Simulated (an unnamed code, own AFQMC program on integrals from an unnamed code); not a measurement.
**VN2H4F (singlet): quantum Monte Carlo beside coupled cluster as a fragment species, def2-SVP**

Aim: compute VN2H4F (singlet) with auxiliary-field quantum Monte Carlo on the same integrals as coupled cluster, and set the energies side by side.

Method: def2-SVP, frozen cores; program: unnamed code, Gaussian basis, and an in-house AFQMC program on its integrals; all values are calculated.

Plan: CCSD(T) on RHF; PBE (unrestricted); CCSD(T) on RHF; CCSD(T) on RHF; r2SCAN (unrestricted); PBE (unrestricted); r2SCAN (unrestricted); PBE0 (unrestricted); PBE0 (unrestricted); B3LYP (unrestricted); B3LYP (unrestricted); wB97M-V (unrestricted); B2PLYP (unrestricted); wB97M-V (unrestricted); B2PLYP (unrestricted); Phaseless AFQMC, CISD trial on RHF; UHF; CCSD(T) on UHF; Phaseless AFQMC, CISD trial on UHF.

3 further runs of the same task are left out: 3 that didn't finish.

## Step 1: What is computed

The geometry is a PBE0/def2-SVP stationary point (not a proven minimum).

8 atoms, charge 0, spin multiplicity 1.

Atoms are counted from 1 here; the program's logs count them from 0.

Bond lengths: N1–V2 1.817 Å, N1–H5 1.017 Å, N1–H6 1.018 Å, V2–N3 1.817 Å, V2–F4 1.714 Å, N3–H7 1.017 Å, N3–H8 1.018 Å. Angles: V2–N1–H5 126.1°, V2–N1–H6 124.2°, H5–N1–H6 109.7°, N1–V2–N3 118.2°, N1–V2–F4 120.9°, N3–V2–F4 120.9°, V2–N3–H7 126.1°, V2–N3–H8 124.2°, H7–N3–H8 109.7°.

## Step 2: CCSD(T) on RHF

in.yaml reads:

```yaml
crystal:
  periodic: [false, false, false]
  atoms:
    - {symbol: N, position_ang: [-1.277264, 0.912799, -0.529257]}
    - {symbol: V, position_ang: [-0.011621, -0.388879, -0.452988]}
    - {symbol: N, position_ang: [0.570376, -0.924987, 1.182748]}
    - {symbol: F, position_ang: [0.626578, -1.081002, -1.884989]}
    - {symbol: H, position_ang: [-1.750048, 1.336849, 0.265689]}
    - {symbol: H, position_ang: [-1.628161, 1.318919, -1.394212]}
    - {symbol: H, position_ang: [0.205935, -0.615011, 2.080631]}
    - {symbol: H, position_ang: [1.315004, -1.602989, 1.330678]}
basis:
  gaussian: {orbitals: def2-SVP}
magnetization: {spin_polarized: false}
correlation: {method: ccsd_t, electrons: outside_noble_gas, hamiltonian_folder: ham}
```

Started as:

```
> dft run in.yaml --threads 1 --pin off --events-out ev --progress --plain --max-ram 24576MiB --backend cuda --devices 0, --max-vram 18GiB
```

The log of the run (excerpt; [...] marks lines left out):

```text
Functional definition: HF
  name "HF"
  cite "Fock, Z. Phys. 61, 126 (1930) doi:10.1007/BF01340294"
  parent pbe
[...]
973 factors; integrals over basis functions are off by at most 1.1e-3 eV
[...]
mean field -31382.30720303 eV, -1153.2785180195 hartree, gradient 2.8e-6 eV, S^2 0.000000; 11 other end points of the search recorded, 0 dependent functions left out; unrestricted orbitals would lower it
determinant -31382.30720303 eV, -1153.2785180195 hartree, with singles and doubles -31401.07829095 eV, -1153.9683427770 hartree
determinant -31381.26433605 eV, -1153.2401933648 hartree, with singles and doubles -31399.54098887 eV, -1153.9118479676 hartree
determinant -31380.82129098 eV, -1153.2239117587 hartree, with singles and doubles -31399.04367683 eV, -1153.8935720871 hartree
determinant -31378.98496972 eV, -1153.1564281974 hartree, with singles and doubles -31397.98225480 eV, -1153.8545655472 hartree
12 core orbitals not correlated: weight in the atoms' cores, before any rotation towards them, 0.988 or more for the frozen orbitals, at most 0.009 for the correlated occupied ones
reference -31382.30720303 eV, -1153.2785180195 hartree; 13, 13 occupied and 68, 68 virtual orbitals, 973 factors
second order -17.82154284 eV of doubles, -0.00000000 eV of singles
cycle   1  -18.78253576 eV  change   -1.1e-2 eV  update   5.8e-3
[...]
cycle  17  -18.79548884 eV  change   -6.6e-6 eV  update   2.4e-5
perturbative correction -0.75160456 eV, -0.0276209581 hartree
Total energy: -31401.85429643 eV, -1153.9968604524 hartree
```

Wall time 14 s (1 × NVIDIA H100 80GB HBM3 with 1 thread of AMD EPYC 7R13 (Zen 3), shared host); peak host memory 2.3 GiB.

From the report: correlation -19.5471 eV; T1 0.037; largest double amplitude 0.05.

This run also writes the integrals to the folder ham.

## Step 3: PBE (unrestricted)

in.yaml, as its differences from that of step 2:

```diff
@@ -13,3 +13,4 @@
   gaussian: {orbitals: def2-SVP}
-magnetization: {spin_polarized: false}
-correlation: {method: ccsd_t, electrons: outside_noble_gas, hamiltonian_folder: ham}
+magnetization: {spin_polarized: true, initial_magnetization: 0}
+hamiltonian: {xc: {name: PBE}}
+output: {orbitals: {seedname: orbitals}}
```

Started as:

```
> dft run in.yaml --threads 1 --pin off --events-out ev --progress --plain --max-ram 8192MiB --backend cpu
```

The log of the run (excerpt; [...] marks lines left out):

```text
Functional definition: PBE
  name "PBE"
  cite "Perdew, Burke & Ernzerhof, Phys. Rev. Lett. 77, 3865 (1996) doi:10.1103/PhysRevLett.77.3865"
  parent pbe
[...]
1106 factors; their error is unknown
[...]
mean field -31431.66888502 eV, -1155.0925263740 hartree, gradient 2.2e-5 eV, S^2 0.676553; 13 other end points of the search recorded, 0 dependent functions left out
reference -31431.66896308 eV, -1155.0925292428 hartree; 25, 25 occupied and 68, 68 virtual orbitals, 1106 factors
Total energy: -31431.66896308 eV, -1155.0925292428 hartree
```

Wall time 19 s (1 thread of AMD EPYC 7R13 (Zen 3), shared host); peak memory 2.3 GiB.

From the report: ⟨S²⟩ of the determinant 0.677 (pure singlet: 0.00). The determinant is far from a pure spin state, so its energy mixes those of several spin states (harmless only where they are near-degenerate, as at dissociation).

## Step 4: CCSD(T) on RHF

in.yaml, as its differences from that of step 3:

```diff
@@ -12,5 +12,4 @@
 basis:
-  gaussian: {orbitals: def2-SVP}
-magnetization: {spin_polarized: true, initial_magnetization: 0}
-hamiltonian: {xc: {name: PBE}}
-output: {orbitals: {seedname: orbitals}}
+  gaussian: {orbitals: def2-TZVPP}
+magnetization: {spin_polarized: false}
+correlation: {method: ccsd_t, electrons: outside_noble_gas}
```

Started as:

```
> dft run in.yaml --threads 1 --pin off --events-out ev --progress --plain --max-ram 24576MiB --backend cuda --devices 0, --max-vram 18GiB
```

The log of the run (excerpt; [...] marks lines left out):

```text
Functional definition: HF
  name "HF"
  cite "Fock, Z. Phys. 61, 126 (1930) doi:10.1007/BF01340294"
  parent pbe
[...]
1355 factors; integrals over basis functions are off by at most 1.1e-3 eV
[...]
mean field -31393.22784950 eV, -1153.6798443750 hartree, gradient 3.3e-6 eV, S^2 0.000000; 10 other end points of the search recorded, 0 dependent functions left out; unrestricted orbitals would lower it
determinant -31393.22784950 eV, -1153.6798443750 hartree, with singles and doubles -31416.98244351 eV, -1154.5528096034 hartree
determinant -31392.13564035 eV, -1153.6397064291 hartree, with singles and doubles -31415.46717454 eV, -1154.4971244961 hartree
determinant -31391.74832769 eV, -1153.6254729515 hartree, with singles and doubles -31415.03714367 eV, -1154.4813211529 hartree
determinant -31389.81977222 eV, -1153.5545998452 hartree, with singles and doubles -31413.85194985 eV, -1154.4377660835 hartree
12 core orbitals not correlated: weight in the atoms' cores, before any rotation towards them, 0.986 or more for the frozen orbitals, at most 0.011 for the correlated occupied ones
reference -31393.22784950 eV, -1153.6798443750 hartree; 13, 13 occupied and 188, 188 virtual orbitals, 1355 factors
second order -23.07159073 eV of doubles, -0.00000000 eV of singles
cycle   1  -23.56140466 eV  change    -2.1e0 eV  update   4.0e-2
[...]
cycle  17  -23.67295835 eV  change   -2.5e-5 eV  update   3.2e-5
perturbative correction -1.18734788 eV, -0.0436342298 hartree
Total energy: -31418.08815573 eV, -1154.5934437781 hartree
```

Run time: 15 s. Hardware: 1 × NVIDIA H100 80GB HBM3 with 1 thread of AMD EPYC 7R13 (Zen 3), shared host; peak host memory 2.3 GiB.

From the report: correlation -24.8603 eV; T1 0.036; largest double amplitude 0.05.

## Step 5: CCSD(T) on RHF

in.yaml, as its differences from that of step 4:

```diff
@@ -12,3 +12,3 @@
 basis:
-  gaussian: {orbitals: def2-TZVPP}
+  gaussian: {orbitals: "def2-QZVPP.json"}
 magnetization: {spin_polarized: false}
```

Same command.

The log of the run (excerpt; [...] marks lines left out):

```text
Functional definition: HF
  name "HF"
  cite "Fock, Z. Phys. 61, 126 (1930) doi:10.1007/BF01340294"
  parent pbe
[...]
2368 factors; integrals over basis functions are off by at most 7.4e-4 eV
[...]
mean field -31393.99398618 eV, -1153.7079993785 hartree, gradient 2.7e-6 eV, S^2 0.000000; 10 other end points of the search recorded, 0 dependent functions left out; unrestricted orbitals would lower it
determinant -31393.99398618 eV, -1153.7079993785 hartree, with singles and doubles -31419.47565910 eV, -1154.6444335866 hartree
determinant -31392.90501463 eV, -1153.6679804122 hartree, with singles and doubles -31418.00563248 eV, -1154.5904111046 hartree
determinant -31392.53200294 eV, -1153.6542724857 hartree, with singles and doubles -31417.59031425 eV, -1154.5751484412 hartree
determinant -31390.58596021 eV, -1153.5827567345 hartree, with singles and doubles -31416.37556639 eV, -1154.5305072806 hartree
12 core orbitals not correlated: weight in the atoms' cores, before any rotation towards them, 0.986 or more for the frozen orbitals, at most 0.011 for the correlated occupied ones
reference -31393.99398618 eV, -1153.7079993785 hartree; 13, 13 occupied and 359, 359 virtual orbitals, 2368 factors
second order -24.79544255 eV of doubles, -0.00000000 eV of singles
cycle   1  -25.02395842 eV  change    -2.6e0 eV  update   4.1e-2
[...]
cycle  18  -25.15724923 eV  change    1.2e-5 eV  update   2.2e-5
perturbative correction -1.31070574 eV, -0.0481675476 hartree
Total energy: -31420.46194115 eV, -1154.6806787831 hartree
```

Wall time 33 s (1 × NVIDIA H100 80GB HBM3 with 1 thread of AMD EPYC 7R13 (Zen 3), shared host); peak host memory 2.3 GiB.

From the report: correlation -26.4680 eV; T1 0.035; largest double amplitude 0.04.

## Step 6: r2SCAN (unrestricted)

in.yaml, as its differences from that of step 5:

```diff
@@ -12,4 +12,4 @@
 basis:
-  gaussian: {orbitals: "def2-QZVPP.json"}
-magnetization: {spin_polarized: false}
-correlation: {method: ccsd_t, electrons: outside_noble_gas}
+  gaussian: {orbitals: def2-SVP}
+magnetization: {spin_polarized: true, initial_magnetization: 0}
+hamiltonian: {xc: {name: r2SCAN}}
```

Started as:

```
> dft run in.yaml --threads 1 --pin off --events-out ev --progress --plain --max-ram 8192MiB --backend cpu
```

The log of the run (excerpt; [...] marks lines left out):

```text
Functional definition: r2SCAN
  name "r2SCAN"
  cite "Furness, Kaplan, Ning, Perdew & Sun, J. Phys. Chem. Lett. 11, 8208 (2020) doi:10.1021/acs.jpclett.0c02405"
  cite "Furness, Kaplan, Ning, Perdew & Sun, J. Phys. Chem. Lett. 11, 9248 (2020) doi:10.1021/acs.jpclett.0c03077"
  parent r2scan
[...]
1106 factors; their error is unknown
[...]
mean field -31440.36583541 eV, -1155.4121334061 hartree, gradient 2.1e-5 eV, S^2 0.800683; 13 other end points of the search recorded, 0 dependent functions left out
reference -31440.36587638 eV, -1155.4121349116 hartree; 25, 25 occupied and 68, 68 virtual orbitals, 1106 factors
Total energy: -31440.36587638 eV, -1155.4121349116 hartree
```

Wall time 47 s (1 thread of AMD EPYC 7R13 (Zen 3), shared host); peak memory 2.3 GiB.

From the report: ⟨S²⟩ of the determinant 0.801 (pure singlet: 0.00). The determinant is far from a pure spin state, so its energy mixes those of several spin states (harmless only where they are near-degenerate, as at dissociation).

## Step 7: PBE (unrestricted)

in.yaml, as its differences from that of step 6:

```diff
@@ -12,4 +12,5 @@
 basis:
-  gaussian: {orbitals: def2-SVP}
+  gaussian: {orbitals: def2-TZVP}
 magnetization: {spin_polarized: true, initial_magnetization: 0}
-hamiltonian: {xc: {name: r2SCAN}}
+hamiltonian: {xc: {name: PBE}}
+output: {orbitals: {seedname: orbitals}}
```

Started as:

```
> dft run in.yaml --threads 1 --pin off --events-out ev --progress --plain --max-ram 24576MiB --backend cuda --devices 0, --max-vram 18GiB
```

The log of the run (excerpt; [...] marks lines left out):

```text
Functional definition: PBE
  name "PBE"
  cite "Perdew, Burke & Ernzerhof, Phys. Rev. Lett. 77, 3865 (1996) doi:10.1103/PhysRevLett.77.3865"
  parent pbe
[...]
1076 factors; their error is unknown
[...]
mean field -31442.31965640 eV, -1155.4839350030 hartree, gradient 2.1e-5 eV, S^2 0.681797; 13 other end points of the search recorded, 0 dependent functions left out
reference -31442.31971603 eV, -1155.4839371942 hartree; 25, 25 occupied and 137, 137 virtual orbitals, 1076 factors
Total energy: -31442.31971603 eV, -1155.4839371942 hartree
```

Run time: 11 s. Hardware: 1 × NVIDIA H100 80GB HBM3 with 1 thread of AMD EPYC 7R13 (Zen 3), shared host; peak host memory 2.3 GiB.

From the report: ⟨S²⟩ of the determinant 0.682 (pure singlet: 0.00). The determinant is far from a pure spin state, so its energy mixes those of several spin states (harmless only where they are near-degenerate, as at dissociation).

## Step 8: r2SCAN (unrestricted)

in.yaml, as its differences from that of step 7:

```diff
@@ -14,3 +14,2 @@
 magnetization: {spin_polarized: true, initial_magnetization: 0}
-hamiltonian: {xc: {name: PBE}}
-output: {orbitals: {seedname: orbitals}}
+hamiltonian: {xc: {name: r2SCAN}}
```

Same command.

The log of the run (excerpt; [...] marks lines left out):

```text
Functional definition: r2SCAN
  name "r2SCAN"
  cite "Furness, Kaplan, Ning, Perdew & Sun, J. Phys. Chem. Lett. 11, 8208 (2020) doi:10.1021/acs.jpclett.0c02405"
  cite "Furness, Kaplan, Ning, Perdew & Sun, J. Phys. Chem. Lett. 11, 9248 (2020) doi:10.1021/acs.jpclett.0c03077"
  parent r2scan
[...]
1076 factors; their error is unknown
[...]
mean field -31450.90779654 eV, -1155.7995433318 hartree, gradient 1.5e-5 eV, S^2 0.788161; 13 other end points of the search recorded, 0 dependent functions left out
reference -31450.90782033 eV, -1155.7995442063 hartree; 25, 25 occupied and 137, 137 virtual orbitals, 1076 factors
Total energy: -31450.90782033 eV, -1155.7995442063 hartree
```

It took 14 s on 1 × NVIDIA H100 80GB HBM3 with 1 thread of AMD EPYC 7R13 (Zen 3), shared host; peak host memory 2.3 GiB.

From the report: ⟨S²⟩ of the determinant 0.788 (pure singlet: 0.00). The determinant is far from a pure spin state, so its energy mixes those of several spin states (harmless only where they are near-degenerate, as at dissociation).

## Step 9: PBE0 (unrestricted)

in.yaml, as its differences from that of step 8:

```diff
@@ -12,4 +12,5 @@
 basis:
-  gaussian: {orbitals: def2-TZVP}
+  gaussian: {orbitals: def2-SVP}
 magnetization: {spin_polarized: true, initial_magnetization: 0}
-hamiltonian: {xc: {name: r2SCAN}}
+hamiltonian: {xc: {name: PBE0}}
+output: {orbitals: {seedname: orbitals}}
```

Started as:

```
> dft run in.yaml --threads 1 --pin off --events-out ev --progress --plain --max-ram 8192MiB --backend cpu
```

The log of the run (excerpt; [...] marks lines left out):

```text
Functional definition: PBE0
  name "PBE0"
  cite "Adamo & Barone, J. Chem. Phys. 110, 6158 (1999) doi:10.1063/1.478522"
  cite "Perdew, Burke & Ernzerhof, Phys. Rev. Lett. 77, 3865 (1996) doi:10.1103/PhysRevLett.77.3865"
  parent pbe
[...]
973 factors; integrals over basis functions are off by at most 1.1e-3 eV
[...]
mean field -31431.76269547 eV, -1155.0959738447 hartree, gradient 4.3e-6 eV, S^2 0.844568; 10 other end points of the search recorded, 0 dependent functions left out
reference -31431.76275305 eV, -1155.0959759606 hartree; 25, 25 occupied and 68, 68 virtual orbitals, 973 factors
Total energy: -31431.76275305 eV, -1155.0959759606 hartree
```

Run time: 30 s. Hardware: 1 thread of AMD EPYC 7R13 (Zen 3), shared host; peak memory 2.3 GiB.

From the report: ⟨S²⟩ of the determinant 0.845 (pure singlet: 0.00). The determinant is far from a pure spin state, so its energy mixes those of several spin states (harmless only where they are near-degenerate, as at dissociation).

## Step 10: PBE0 (unrestricted)

in.yaml, as its differences from that of step 9:

```diff
@@ -12,3 +12,3 @@
 basis:
-  gaussian: {orbitals: def2-SVP}
+  gaussian: {orbitals: def2-TZVP}
 magnetization: {spin_polarized: true, initial_magnetization: 0}
```

Started as:

```
> dft run in.yaml --threads 1 --pin off --events-out ev --progress --plain --max-ram 24576MiB --backend cuda --devices 0, --max-vram 18GiB
```

The log of the run (excerpt; [...] marks lines left out):

```text
Functional definition: PBE0
  name "PBE0"
  cite "Adamo & Barone, J. Chem. Phys. 110, 6158 (1999) doi:10.1063/1.478522"
  cite "Perdew, Burke & Ernzerhof, Phys. Rev. Lett. 77, 3865 (1996) doi:10.1103/PhysRevLett.77.3865"
  parent pbe
[...]
1149 factors; their error is unknown
[...]
mean field -31442.29574297 eV, -1155.4830562007 hartree, gradient 1.4e-5 eV, S^2 0.838254; 10 other end points of the search recorded, 0 dependent functions left out
reference -31442.29578242 eV, -1155.4830576503 hartree; 25, 25 occupied and 137, 137 virtual orbitals, 1149 factors
Total energy: -31442.29578242 eV, -1155.4830576503 hartree
```

Wall time 14 s (1 × NVIDIA H100 80GB HBM3 with 1 thread of AMD EPYC 7R13 (Zen 3), shared host); peak host memory 2.3 GiB.

From the report: ⟨S²⟩ of the determinant 0.838 (pure singlet: 0.00). The determinant is far from a pure spin state, so its energy mixes those of several spin states (harmless only where they are near-degenerate, as at dissociation).

## Step 11: B3LYP (unrestricted)

in.yaml, as its differences from that of step 10:

```diff
@@ -14,3 +14,2 @@
 magnetization: {spin_polarized: true, initial_magnetization: 0}
-hamiltonian: {xc: {name: PBE0}}
-output: {orbitals: {seedname: orbitals}}
+hamiltonian: {xc: {name: B3LYP}}
```

The command is unchanged.

The log of the run (excerpt; [...] marks lines left out):

```text
Functional definition: B3LYP
  name "B3LYP"
  cite "Stephens, Devlin, Chabalowski & Frisch, J. Phys. Chem. 98, 11623 (1994) doi:10.1021/j100096a001"
  cite "Becke, Phys. Rev. A 38, 3098 (1988) doi:10.1103/PhysRevA.38.3098"
  cite "Lee, Yang & Parr, Phys. Rev. B 37, 785 (1988) doi:10.1103/PhysRevB.37.785"
  cite "Vosko, Wilk & Nusair, Can. J. Phys. 58, 1200 (1980) doi:10.1139/p80-159"
[...]
1119 factors; their error is unknown
[...]
mean field -31454.92434164 eV, -1155.9471486417 hartree, gradient 1.4e-5 eV, S^2 0.768766; 10 other end points of the search recorded, 0 dependent functions left out
reference -31454.92461223 eV, -1155.9471585856 hartree; 25, 25 occupied and 137, 137 virtual orbitals, 1119 factors
Total energy: -31454.92461223 eV, -1155.9471585856 hartree
```

Wall time 12 s (1 × NVIDIA H100 80GB HBM3 with 1 thread of AMD EPYC 7R13 (Zen 3), shared host); peak host memory 2.3 GiB.

From the report: ⟨S²⟩ of the determinant 0.769 (pure singlet: 0.00). The determinant is far from a pure spin state, so its energy mixes those of several spin states (harmless only where they are near-degenerate, as at dissociation).

## Step 12: B3LYP (unrestricted)

in.yaml, as its differences from that of step 11:

```diff
@@ -12,3 +12,3 @@
 basis:
-  gaussian: {orbitals: def2-TZVP}
+  gaussian: {orbitals: def2-SVP}
 magnetization: {spin_polarized: true, initial_magnetization: 0}
```

Started as:

```
> dft run in.yaml --threads 1 --pin off --events-out ev --progress --plain --max-ram 8192MiB --backend cpu
```

The log of the run (excerpt; [...] marks lines left out):

```text
Functional definition: B3LYP
  name "B3LYP"
  cite "Stephens, Devlin, Chabalowski & Frisch, J. Phys. Chem. 98, 11623 (1994) doi:10.1021/j100096a001"
  cite "Becke, Phys. Rev. A 38, 3098 (1988) doi:10.1103/PhysRevA.38.3098"
  cite "Lee, Yang & Parr, Phys. Rev. B 37, 785 (1988) doi:10.1103/PhysRevB.37.785"
  cite "Vosko, Wilk & Nusair, Can. J. Phys. 58, 1200 (1980) doi:10.1139/p80-159"
[...]
973 factors; integrals over basis functions are off by at most 1.1e-3 eV
[...]
mean field -31444.17822722 eV, -1155.5522362207 hartree, gradient 1.1e-5 eV, S^2 0.772157; 10 other end points of the search recorded, 0 dependent functions left out
reference -31444.17853448 eV, -1155.5522475126 hartree; 25, 25 occupied and 68, 68 virtual orbitals, 973 factors
Total energy: -31444.17853448 eV, -1155.5522475126 hartree
```

Wall time 31 s (1 thread of AMD EPYC 7R13 (Zen 3), shared host); peak memory 2.3 GiB.

From the report: ⟨S²⟩ of the determinant 0.772 (pure singlet: 0.00). The determinant is far from a pure spin state, so its energy mixes those of several spin states (harmless only where they are near-degenerate, as at dissociation).

## Step 13: wB97M-V (unrestricted)

in.yaml, as its differences from that of step 12:

```diff
@@ -12,4 +12,5 @@
 basis:
-  gaussian: {orbitals: def2-SVP}
+  gaussian: {orbitals: def2-TZVP}
 magnetization: {spin_polarized: true, initial_magnetization: 0}
-hamiltonian: {xc: {name: B3LYP}}
+hamiltonian: {xc: {name: wB97M-V}}
+output: {orbitals: {seedname: orbitals}}
```

Started as:

```
> dft run in.yaml --threads 1 --pin off --events-out ev --progress --plain --max-ram 24576MiB --backend cuda --devices 0, --max-vram 18GiB
```

The log of the run (excerpt; [...] marks lines left out):

```text
Functional definition: wB97M-V
  name "wB97M-V"
  cite "Mardirossian & Head-Gordon, J. Chem. Phys. 144, 214110 (2016) doi:10.1063/1.4952647"
  cite "Becke, J. Chem. Phys. 107, 8554 (1997) doi:10.1063/1.475007"
  cite "Vydrov & Van Voorhis, J. Chem. Phys. 133, 244103 (2010) doi:10.1063/1.3521275"
  # Of w^i u^j: cxij and so on, Table III.
[...]
  gx(w, u) = 1 - cx + cx01*u + cx10*w
  gss(w, u) = css00 + css04*u^4 + css10*w + css20*w^2 + css43*w^4*u^3
  gos(w, u) = cos00 + cos10*w + (cos20 + cos21*u)*w^2 + (cos60 + cos61*u)*w^6
[...]
      + integral(e_c_pw_mod_opposite_spin*gos(b97_w_opposite, b97_u_opposite)) + vv10(b, c)
1095 factors; their error is unknown
246 factors; integrals over basis functions are off by at most 3.8e-5 eV
[...]
mean field -31450.29811540 eV, -1155.7771379631 hartree, gradient 1.0e-5 eV, S^2 0.693083; 10 other end points of the search recorded, 0 dependent functions left out
reference -31450.29817669 eV, -1155.7771402154 hartree; 25, 25 occupied and 137, 137 virtual orbitals, 1095 factors
Total energy: -31450.29817669 eV, -1155.7771402154 hartree
```

Wall time 21 s (1 × NVIDIA H100 80GB HBM3 with 1 thread of AMD EPYC 7R13 (Zen 3), shared host); peak host memory 2.3 GiB.

From the report: ⟨S²⟩ of the determinant 0.693 (pure singlet: 0.00). The determinant is far from a pure spin state, so its energy mixes those of several spin states (harmless only where they are near-degenerate, as at dissociation).

[end of part 1 of 2]
